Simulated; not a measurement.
# Si2Ge (singlet): correlated methods under varied settings at a displaced geometry (v1)

Aim: run Si2Ge (singlet) at one geometry under a spread of methods and options, and see what each costs and gives.

Method: the settings change from run to run; program: unnamed code, Gaussian basis.

14 further runs of the same task are left out: 7 that didn't finish, 7 set aside as unsound or not needed. Runs told in other sessions of the task aren't counted.

### 1 The geometry

The geometry is a PBE0/def2-TZVP stationary point (not a proven minimum) with its atoms shifted at random (size 0.040 Å). No spin-orbit coupling is included. The filled d shell of Ge may be among the frozen orbitals whatever the setting's name suggests.

3 atoms, charge 0, spin multiplicity 1.

Atoms are counted from 1 here; the program's logs count them from 0.

Bond lengths: Ge1–Si2 2.236 Å, Si2–Si3 2.141 Å. Angles: Ge1–Si2–Si3 82.9°.

### 2 BCCD/6-31G

File in.yaml:

```yaml
crystal:
  periodic: [false, false, false]
  atoms:
    - {symbol: Ge, position_ang: [-0.010095, -0.181008, 1.011791]}
    - {symbol: Si, position_ang: [-0.010928, 1.162102, -0.775503]}
    - {symbol: Si, position_ang: [0.037036, -0.693945, -1.841381]}
basis:
  gaussian: {orbitals: 6-31G}
magnetization: {spin_polarized: false}
hamiltonian: {xc: {name: PBE0}}
correlation: {method: bccd, electrons: outside_noble_gas, diis_vectors: 1}
```

Command:

```console
$ dft run in.yaml --threads 1 --pin off --events-out ev --progress --plain --max-ram 2393MiB
```

What it wrote:

```text
Functional definition: PBE0
  name "PBE0"
  cite "Adamo & Barone, J. Chem. Phys. 110, 6158 (1999) doi:10.1063/1.478522"
  cite "Perdew, Burke & Ernzerhof, Phys. Rev. Lett. 77, 3865 (1996) doi:10.1103/PhysRevLett.77.3865"
  parent pbe
  parameter a = 0.25
  parameter kappa = 0.804
  parameter beta = 0.06672455060314922
  exchange = (1 - a)*pbe_x(kappa = kappa, mu = beta*pi^2/3) + a*exact_x
  correlation = pbe_c(beta = beta)
531 factors; integrals over basis functions are off by at most 1.8e-4 eV
mean field evaluation 1: about -72245.0506 eV, gradient 1.2e1 eV
mean field evaluation 2: about -72245.0555 eV, gradient 1.2e1 eV
mean field evaluation 4: about -72245.5501 eV, gradient 3.8e0 eV
mean field evaluation 8: about -72245.6307 eV, gradient 3.2e-2 eV
mean field evaluation 16: about -72245.6307 eV, gradient 1.7e-5 eV
mean field -72245.63066046 eV, -2654.9779569247 hartree, gradient 1.4e-6 eV, S^2 0.000000; 0 other end points of the search recorded, 0 dependent functions left out
24 core orbitals not correlated: weight in the atoms' cores, before any rotation towards them, 0.998 or more for the frozen orbitals, at most 0.000 for the correlated occupied ones
reference -72183.25719342 eV, -2652.6857742890 hartree; 6, 6 occupied and 25, 25 virtual orbitals, 531 factors
second order -4.80964105 eV of doubles, -0.21655554 eV of singles
cycle   1  -4.67867538 eV  change    3.3e-1 eV  update   1.3e-1
cycle   2  -4.91658324 eV  change   -2.4e-1 eV  update   5.8e-2
cycle   3  -4.98058899 eV  change   -6.4e-2 eV  update   2.3e-2
cycle   4  -5.00895699 eV  change   -2.8e-2 eV  update   1.3e-2
cycle   5  -5.02026294 eV  change   -1.1e-2 eV  update   7.8e-3
cycle   6  -5.02238663 eV  change   -2.1e-3 eV  update   4.5e-3
cycle   7  -5.02310351 eV  change   -7.2e-4 eV  update   3.4e-3
cycle   8  -5.02479797 eV  change   -1.7e-3 eV  update   2.4e-3
cycle   9  -5.02515395 eV  change   -3.6e-4 eV  update   1.8e-3
cycle  10  -5.02570307 eV  change   -5.5e-4 eV  update   1.1e-3
cycle  11  -5.02562342 eV  change    8.0e-5 eV  update   8.7e-4
cycle  12  -5.02581571 eV  change   -1.9e-4 eV  update   6.5e-4
cycle  13  -5.02578389 eV  change    3.2e-5 eV  update   5.1e-4
cycle  14  -5.02591273 eV  change   -1.3e-4 eV  update   3.1e-4
cycle  15  -5.02586550 eV  change    4.7e-5 eV  update   2.5e-4
cycle  16  -5.02588941 eV  change   -2.4e-5 eV  update   1.9e-4
cycle  17  -5.02585953 eV  change    3.0e-5 eV  update   1.5e-4
cycle  18  -5.02589421 eV  change   -3.5e-5 eV  update   9.0e-5
cycle  19  -5.02587821 eV  change    1.6e-5 eV  update   7.3e-5
cycle  20  -5.02588279 eV  change   -4.6e-6 eV  update   5.4e-5
cycle  21  -5.02587279 eV  change    1.0e-5 eV  update   4.5e-5
cycle  22  -5.02588241 eV  change   -9.6e-6 eV  update   2.7e-5
cycle  23  -5.02587709 eV  change    5.3e-6 eV  update   2.1e-5
cycle  24  -5.02587823 eV  change   -1.1e-6 eV  update   1.6e-5
cycle  25  -5.02587615 eV  change    2.1e-6 eV  update   1.3e-5
WARN: the results are in doubt because among natural orbitals full CI differs from the method by -0.189 eV
Total energy: -72188.28306957 eV, -2652.8704718310 hartree
In doubt: among natural orbitals full CI differs from the method by -0.189 eV
```

It took 2.4 s on 1 thread of Arm Neoverse V2, shared host.

From the report: correlation -5.0259 eV; largest double amplitude 0.09. Mind the lines of doubt at the end of the log.

### 3 BCCD(T) on RHF/cc-pVDZ

File in.yaml:

```yaml
crystal:
  periodic: [false, false, false]
  atoms:
    - {symbol: Ge, position_ang: [-0.010095, -0.181008, 1.011791]}
    - {symbol: Si, position_ang: [-0.010928, 1.162102, -0.775503]}
    - {symbol: Si, position_ang: [0.037036, -0.693945, -1.841381]}
basis:
  gaussian: {orbitals: cc-pVDZ}
magnetization: {spin_polarized: false}
hamiltonian: {pseudopotentials: {relativity: none}}
correlation: {method: bccd_t, electrons: outside_noble_gas, diis_vectors: 2}
scf: {lower_state_search: full}
```

Launched as before.

What it wrote:

```text
Functional definition: HF
  name "HF"
  cite "Fock, Z. Phys. 61, 126 (1930) doi:10.1007/BF01340294"
  parent pbe
  exchange = exact_x
  correlation = 0
699 factors; integrals over basis functions are off by at most 8.3e-4 eV
mean field evaluation 1: about -72193.7823 eV, gradient 8.6e0 eV
mean field evaluation 2: about -72193.9610 eV, gradient 8.6e0 eV
mean field evaluation 4: about -72194.4665 eV, gradient 2.3e0 eV
mean field evaluation 8: about -72194.5282 eV, gradient 2.0e-1 eV
mean field evaluation 16: about -72194.5299 eV, gradient 2.2e-6 eV
mean field evaluation 32: about -72190.6434 eV, gradient 1.1e0 eV
mean field evaluation 64: about -72190.7857 eV, gradient 4.0e-1 eV
mean field -72194.52986847 eV, -2653.1000374563 hartree, gradient 2.2e-6 eV, S^2 0.000000; 0 other end points of the search recorded, 0 dependent functions left out; unrestricted orbitals would lower it
24 core orbitals not correlated: weight in the atoms' cores, before any rotation towards them, 1.000 or more for the frozen orbitals, at most 0.000 for the correlated occupied ones
reference -72194.52986847 eV, -2653.1000374563 hartree; 6, 6 occupied and 33, 33 virtual orbitals, 699 factors
second order -6.85253786 eV of doubles, -0.00000000 eV of singles
cycle   1  -7.09435155 eV  change   -2.4e-1 eV  update   1.2e-1
cycle   2  -7.42061867 eV  change   -3.3e-1 eV  update   4.4e-2
cycle   3  -7.50830670 eV  change   -8.8e-2 eV  update   2.9e-2
cycle   4  -7.49536791 eV  change    1.3e-2 eV  update   1.2e-2
cycle   5  -7.50776655 eV  change   -1.2e-2 eV  update   8.0e-3
cycle   6  -7.49834194 eV  change    9.4e-3 eV  update   4.8e-3
cycle   7  -7.49569337 eV  change    2.6e-3 eV  update   2.5e-3
cycle   8  -7.49220342 eV  change    3.5e-3 eV  update   1.6e-3
cycle   9  -7.49165041 eV  change    5.5e-4 eV  update   9.0e-4
cycle  10  -7.49172865 eV  change   -7.8e-5 eV  update   5.7e-4
cycle  11  -7.49161236 eV  change    1.2e-4 eV  update   4.0e-4
cycle  12  -7.49173182 eV  change   -1.2e-4 eV  update   2.5e-4
cycle  13  -7.49181844 eV  change   -8.7e-5 eV  update   1.8e-4
cycle  14  -7.49187775 eV  change   -5.9e-5 eV  update   1.2e-4
cycle  15  -7.49188581 eV  change   -8.1e-6 eV  update   7.3e-5
cycle  16  -7.49189321 eV  change   -7.4e-6 eV  update   5.3e-5
cycle  17  -7.49189814 eV  change   -4.9e-6 eV  update   3.2e-5
cycle  18  -7.49189804 eV  change    9.3e-8 eV  update   2.3e-5
cycle  19  -7.49189977 eV  change   -1.7e-6 eV  update   1.7e-5
cycle  20  -7.49189960 eV  change    1.7e-7 eV  update   1.2e-5
perturbative correction -0.61301249 eV, -0.0225277935 hartree
Total energy: -72202.63478056 eV, -2653.3978874820 hartree
```

Run time: 2.3 s. Hardware: 1 thread of Arm Neoverse V2, shared host.

From the report: correlation -8.1049 eV; largest double amplitude 0.10.

### 4 CCSD(T) on RHF/6-31G*

File in.yaml:

```yaml
crystal:
  periodic: [false, false, false]
  atoms:
    - {symbol: Ge, position_ang: [-0.010095, -0.181008, 1.011791]}
    - {symbol: Si, position_ang: [-0.010928, 1.162102, -0.775503]}
    - {symbol: Si, position_ang: [0.037036, -0.693945, -1.841381]}
basis:
  gaussian: {orbitals: "6-31G*"}
magnetization: {spin_polarized: false}
correlation: {method: ccsd_t, electrons: outside_noble_gas}
scf: {lower_state_search: light}
```

Launched as before.

What it wrote:

```text
Functional definition: HF
  name "HF"
  cite "Fock, Z. Phys. 61, 126 (1930) doi:10.1007/BF01340294"
  parent pbe
  exchange = exact_x
  correlation = 0
642 factors; integrals over basis functions are off by at most 7.5e-4 eV
mean field evaluation 1: about -72185.9149 eV, gradient 8.7e0 eV
mean field evaluation 2: about -72186.0139 eV, gradient 8.8e0 eV
mean field evaluation 4: about -72186.5132 eV, gradient 2.6e0 eV
mean field evaluation 8: about -72186.5753 eV, gradient 2.6e-1 eV
mean field evaluation 16: about -72186.5780 eV, gradient 2.4e-6 eV
mean field evaluation 32: about -72182.7451 eV, gradient 1.3e0 eV
mean field evaluation 64: about -72182.9492 eV, gradient 5.5e-1 eV
mean field -72186.57801416 eV, -2652.8078122004 hartree, gradient 2.4e-6 eV, S^2 0.000000; 0 other end points of the search recorded, 0 dependent functions left out; unrestricted orbitals would lower it
24 core orbitals not correlated: weight in the atoms' cores, before any rotation towards them, 1.000 or more for the frozen orbitals, at most 0.000 for the correlated occupied ones
reference -72186.57801416 eV, -2652.8078122004 hartree; 6, 6 occupied and 43, 43 virtual orbitals, 642 factors
second order -6.66950760 eV of doubles, -0.00000000 eV of singles
cycle   1  -6.87064181 eV  change   -2.0e-1 eV  update   1.2e-1
cycle   2  -7.21917929 eV  change   -3.5e-1 eV  update   4.4e-2
cycle   3  -7.32005839 eV  change   -1.0e-1 eV  update   2.9e-2
cycle   4  -7.31515639 eV  change    4.9e-3 eV  update   1.2e-2
cycle   5  -7.31897403 eV  change   -3.8e-3 eV  update   7.5e-3
cycle   6  -7.31912539 eV  change   -1.5e-4 eV  update   3.4e-3
cycle   7  -7.31930168 eV  change   -1.8e-4 eV  update   1.6e-3
cycle   8  -7.31971836 eV  change   -4.2e-4 eV  update   8.4e-4
cycle   9  -7.31965183 eV  change    6.7e-5 eV  update   4.5e-4
cycle  10  -7.31960770 eV  change    4.4e-5 eV  update   2.5e-4
cycle  11  -7.31970031 eV  change   -9.3e-5 eV  update   1.4e-4
cycle  12  -7.31965720 eV  change    4.3e-5 eV  update   7.2e-5
cycle  13  -7.31969407 eV  change   -3.7e-5 eV  update   3.9e-5
cycle  14  -7.31968109 eV  change    1.3e-5 eV  update   1.7e-5
cycle  15  -7.31967113 eV  change    1.0e-5 eV  update   6.6e-6
perturbative correction -0.56937004 eV, -0.0209239630 hartree
Total energy: -72194.46705533 eV, -2653.0977291161 hartree
```

Wall time 2.4 s (1 thread of Arm Neoverse V2, shared host).

From the report: correlation -7.8890 eV; T1 0.034; largest double amplitude 0.10.

### 5 CCSDT(Q) on RHF/STO-3G

in.yaml, as its differences from that of step 4:

```diff
@@ -7,5 +7,4 @@
 basis:
-  gaussian: {orbitals: "6-31G*"}
+  gaussian: {orbitals: STO-3G}
 magnetization: {spin_polarized: false}
-correlation: {method: ccsd_t, electrons: outside_noble_gas}
-scf: {lower_state_search: light}
+correlation: {method: ccsdt_q, electrons: outside_noble_gas}
```

Same command.

What it wrote:

```text
Functional definition: HF
  name "HF"
  cite "Fock, Z. Phys. 61, 126 (1930) doi:10.1007/BF01340294"
  parent pbe
  exchange = exact_x
  correlation = 0
548 factors; integrals over basis functions are off by at most 3.5e-8 eV
mean field evaluation 1: about -71367.8298 eV, gradient 1.1e1 eV
mean field evaluation 2: about -71367.8411 eV, gradient 1.1e1 eV
mean field evaluation 4: about -71368.6455 eV, gradient 1.5e0 eV
mean field evaluation 8: about -71368.6860 eV, gradient 4.8e-3 eV
mean field evaluation 16: about -71368.6719 eV, gradient 3.8e-1 eV
mean field evaluation 32: about -71363.4705 eV, gradient 1.4e-1 eV
mean field evaluation 64: about -71363.5484 eV, gradient 2.0e0 eV
mean field evaluation 96: about -71365.5390 eV, gradient 6.7e-1 eV
mean field -71368.68579083 eV, -2622.7508273804 hartree, gradient 2.7e-6 eV, S^2 0.000000; 1 other end points of the search recorded, 0 dependent functions left out; unrestricted orbitals would lower it
determinant -71368.68579083 eV, -2622.7508273804 hartree, with singles and doubles -71373.13530368 eV, -2622.9143439614 hartree
determinant -71365.53944161 eV, -2622.6352011791 hartree, with singles and doubles -71368.94605961 eV, -2622.7603920817 hartree
24 core orbitals not correlated, not the lowest: weight in the atoms' cores, before any rotation towards them, 0.976 or more for the frozen orbitals, at most 0.011 for the correlated occupied ones
reference -71368.68579083 eV, -2622.7508273804 hartree; 6, 6 occupied and 6, 6 virtual orbitals, 548 factors
second order -4.28978309 eV of doubles, -0.00000000 eV of singles
cycle   1  -4.00518633 eV  change    2.8e-1 eV  update   1.9e-1
cycle   2  -4.53266394 eV  change   -5.3e-1 eV  update   1.2e-1
cycle   3  -4.97855601 eV  change   -4.5e-1 eV  update   5.3e-2
cycle   4  -4.97188110 eV  change    6.7e-3 eV  update   3.0e-2
cycle   5  -4.94373237 eV  change    2.8e-2 eV  update   1.7e-2
cycle   6  -4.95706124 eV  change   -1.3e-2 eV  update   9.5e-3
cycle   7  -4.96627894 eV  change   -9.2e-3 eV  update   4.7e-3
cycle   8  -4.96562147 eV  change    6.6e-4 eV  update   2.5e-3
cycle   9  -4.96175441 eV  change    3.9e-3 eV  update   1.4e-3
cycle  10  -4.96278675 eV  change   -1.0e-3 eV  update   6.6e-4
cycle  11  -4.96352496 eV  change   -7.4e-4 eV  update   3.7e-4
cycle  12  -4.96359142 eV  change   -6.6e-5 eV  update   1.6e-4
cycle  13  -4.96346673 eV  change    1.2e-4 eV  update   8.5e-5
cycle  14  -4.96344380 eV  change    2.3e-5 eV  update   4.1e-5
cycle  15  -4.96342827 eV  change    1.6e-5 eV  update   1.9e-5
cycle  16  -4.96344718 eV  change   -1.9e-5 eV  update   1.3e-5
cycle  17  -4.96347222 eV  change   -2.5e-5 eV  update   6.6e-6
cycle  18  -4.96347473 eV  change   -2.5e-6 eV  update   3.9e-6
cycle  19  -4.96347066 eV  change    4.1e-6 eV  update   2.2e-6
cycle  20  -4.96347082 eV  change   -1.6e-7 eV  update   1.2e-6
perturbative correction -0.05019169 eV, -0.0018445105 hartree
Total energy: -71373.69945333 eV, -2622.9350760790 hartree
```

Wall time 1.1 s (1 thread of Arm Neoverse V2, shared host).

From the report: correlation -5.0137 eV; T1 0.053; largest double amplitude 0.17.

### 6 CCSD(T) on RHF/cc-pVDZ

in.yaml, as its differences from that of step 5:

```diff
@@ -7,4 +7,4 @@
 basis:
-  gaussian: {orbitals: STO-3G}
+  gaussian: {orbitals: cc-pVDZ, point_charges: [{charge: -1.00, position_ang: [3.526, -0.276, -0.212]}]}
 magnetization: {spin_polarized: false}
-correlation: {method: ccsdt_q, electrons: outside_noble_gas}
+correlation: {method: ccsd_t, electrons: outside_noble_gas}
```

Same command.

What it wrote:

```text
Functional definition: HF
  name "HF"
  cite "Fock, Z. Phys. 61, 126 (1930) doi:10.1007/BF01340294"
  parent pbe
  exchange = exact_x
  correlation = 0
699 factors; integrals over basis functions are off by at most 8.3e-4 eV
mean field evaluation 1: about -72193.9379 eV, gradient 9.9e0 eV
mean field evaluation 2: about -72194.1126 eV, gradient 9.8e0 eV
mean field evaluation 4: about -72194.7383 eV, gradient 2.3e0 eV
mean field evaluation 8: about -72194.8074 eV, gradient 2.5e-1 eV
mean field evaluation 16: about -72194.8104 eV, gradient 3.1e-6 eV
mean field evaluation 32: about -72191.9002 eV, gradient 5.9e-1 eV
mean field evaluation 64: about -72191.8877 eV, gradient 3.0e-4 eV
mean field evaluation 96: about -72191.8646 eV, gradient 3.8e-1 eV
mean field -72194.81037644 eV, -2653.1103459341 hartree, gradient 3.1e-6 eV, S^2 0.000000; 1 other end points of the search recorded, 0 dependent functions left out; unrestricted orbitals would lower it
determinant -72194.81037644 eV, -2653.1103459341 hartree, with singles and doubles -72202.31388180 eV, -2653.3860946699 hartree
determinant -72191.88766017 eV, -2653.0029380921 hartree, with singles and doubles -72198.84649498 eV, -2653.2586705546 hartree
24 core orbitals not correlated: weight in the atoms' cores, before any rotation towards them, 1.000 or more for the frozen orbitals, at most 0.000 for the correlated occupied ones
reference -72194.81037644 eV, -2653.1103459341 hartree; 6, 6 occupied and 33, 33 virtual orbitals, 699 factors
second order -6.82309092 eV of doubles, -0.00000000 eV of singles
cycle   1  -7.50173635 eV  change    1.8e-3 eV  update   3.5e-3
cycle   2  -7.50396540 eV  change   -2.2e-3 eV  update   2.6e-3
cycle   3  -7.50210943 eV  change    1.9e-3 eV  update   1.7e-3
cycle   4  -7.50251229 eV  change   -4.0e-4 eV  update   6.9e-4
cycle   5  -7.50348051 eV  change   -9.7e-4 eV  update   2.6e-4
cycle   6  -7.50369598 eV  change   -2.2e-4 eV  update   1.6e-4
cycle   7  -7.50354506 eV  change    1.5e-4 eV  update   9.5e-5
cycle   8  -7.50350261 eV  change    4.2e-5 eV  update   4.2e-5
cycle   9  -7.50350792 eV  change   -5.3e-6 eV  update   2.0e-5
cycle  10  -7.50351691 eV  change   -9.0e-6 eV  update   7.2e-6
perturbative correction -0.57912807 eV, -0.0212825641 hartree
Total energy: -72202.89302143 eV, -2653.4073776588 hartree
```

Wall time 3.1 s (1 thread of Arm Neoverse V2, shared host).

From the report: correlation -8.0826 eV; T1 0.035; largest double amplitude 0.10.

### 7 BCCD(T) on RHF/6-31G

File in.yaml:

```yaml
crystal:
  periodic: [false, false, false]
  atoms:
    - {symbol: Ge, position_ang: [-0.010095, -0.181008, 1.011791]}
    - {symbol: Si, position_ang: [-0.010928, 1.162102, -0.775503]}
    - {symbol: Si, position_ang: [0.037036, -0.693945, -1.841381]}
basis:
  gaussian: {orbitals: 6-31G, fitting: {mean_field: def2-universal-jkfit}}
magnetization: {spin_polarized: false}
correlation: {method: bccd_t, electrons: valence}
scf: {omitted_lower_state_checks: [cluster_reference]}
output: {forces: true}
```

The command is unchanged.

What it wrote:

```text
Functional definition: HF
  name "HF"
  cite "Fock, Z. Phys. 61, 126 (1930) doi:10.1007/BF01340294"
  parent pbe
  exchange = exact_x
  correlation = 0
these checks for a lower state are left out or cut short: cluster_reference
522 factors; integrals over basis functions are off by at most 2.2e-3 eV
mean field evaluation 1: about -72183.2148 eV, gradient 7.1e0 eV
mean field evaluation 2: about -72183.4941 eV, gradient 4.4e0 eV
mean field evaluation 4: about -72183.6401 eV, gradient 6.7e-1 eV
mean field evaluation 8: about -72183.6544 eV, gradient 1.3e-6 eV
mean field -72183.65438619 eV, -2652.7003708543 hartree, gradient 1.3e-6 eV, S^2 0.000000; 0 other end points of the search recorded, 0 dependent functions left out; unrestricted orbitals would lower it
19 core orbitals not correlated: weight in the atoms' cores, before any rotation towards them, 1.000 or more for the frozen orbitals, at most 0.000 for the correlated occupied ones
reference -72183.65438619 eV, -2652.7003708543 hartree; 11, 11 occupied and 25, 25 virtual orbitals, 522 factors
second order -8.69908839 eV of doubles, -0.00000000 eV of singles
cycle   1  -8.26027737 eV  change    4.4e-1 eV  update   1.3e-1
cycle   2  -8.57225849 eV  change   -3.1e-1 eV  update   5.0e-2
cycle   3  -8.67858953 eV  change   -1.1e-1 eV  update   3.3e-2
cycle   4  -8.66469097 eV  change    1.4e-2 eV  update   1.6e-2
cycle   5  -8.65950124 eV  change    5.2e-3 eV  update   9.0e-3
cycle   6  -8.65890922 eV  change    5.9e-4 eV  update   3.9e-3
cycle   7  -8.65703755 eV  change    1.9e-3 eV  update   2.1e-3
cycle   8  -8.65631810 eV  change    7.2e-4 eV  update   9.9e-4
cycle   9  -8.65644806 eV  change   -1.3e-4 eV  update   5.6e-4
cycle  10  -8.65634068 eV  change    1.1e-4 eV  update   2.9e-4
cycle  11  -8.65638252 eV  change   -4.2e-5 eV  update   1.7e-4
cycle  12  -8.65640902 eV  change   -2.6e-5 eV  update   8.4e-5
cycle  13  -8.65641483 eV  change   -5.8e-6 eV  update   4.4e-5
cycle  14  -8.65643509 eV  change   -2.0e-5 eV  update   1.6e-5
cycle  15  -8.65642197 eV  change    1.3e-5 eV  update   6.5e-6
cycle  16  -8.65642518 eV  change   -3.2e-6 eV  update   2.3e-6
cycle  17  -8.65642474 eV  change    4.4e-7 eV  update   9.0e-7
perturbative correction -0.44290743 eV, -0.0162765478 hartree
the calculation of the forces begins
Total energy: -72192.75371836 eV, -2653.0347651439 hartree
Atom 0 at    -0.010095    -0.181008     1.011791 Å, force    -0.010170    -0.643285     1.654291 eV/Å
Atom 1 at    -0.010928     1.162102    -0.775503 Å, force    -0.050947     2.712341     0.111567 eV/Å
Atom 2 at     0.037036    -0.693945    -1.841381 Å, force     0.061117    -2.069056    -1.765859 eV/Å
Dipole moment:    -0.002614     0.055870     0.120456 e Å
Checks for a lower state left out: cluster_reference
```

It took 3.2 s on 1 thread of Arm Neoverse V2, shared host.

From the report: correlation -9.0993 eV; largest double amplitude 0.09.

(Continued in part 2 of 2.)
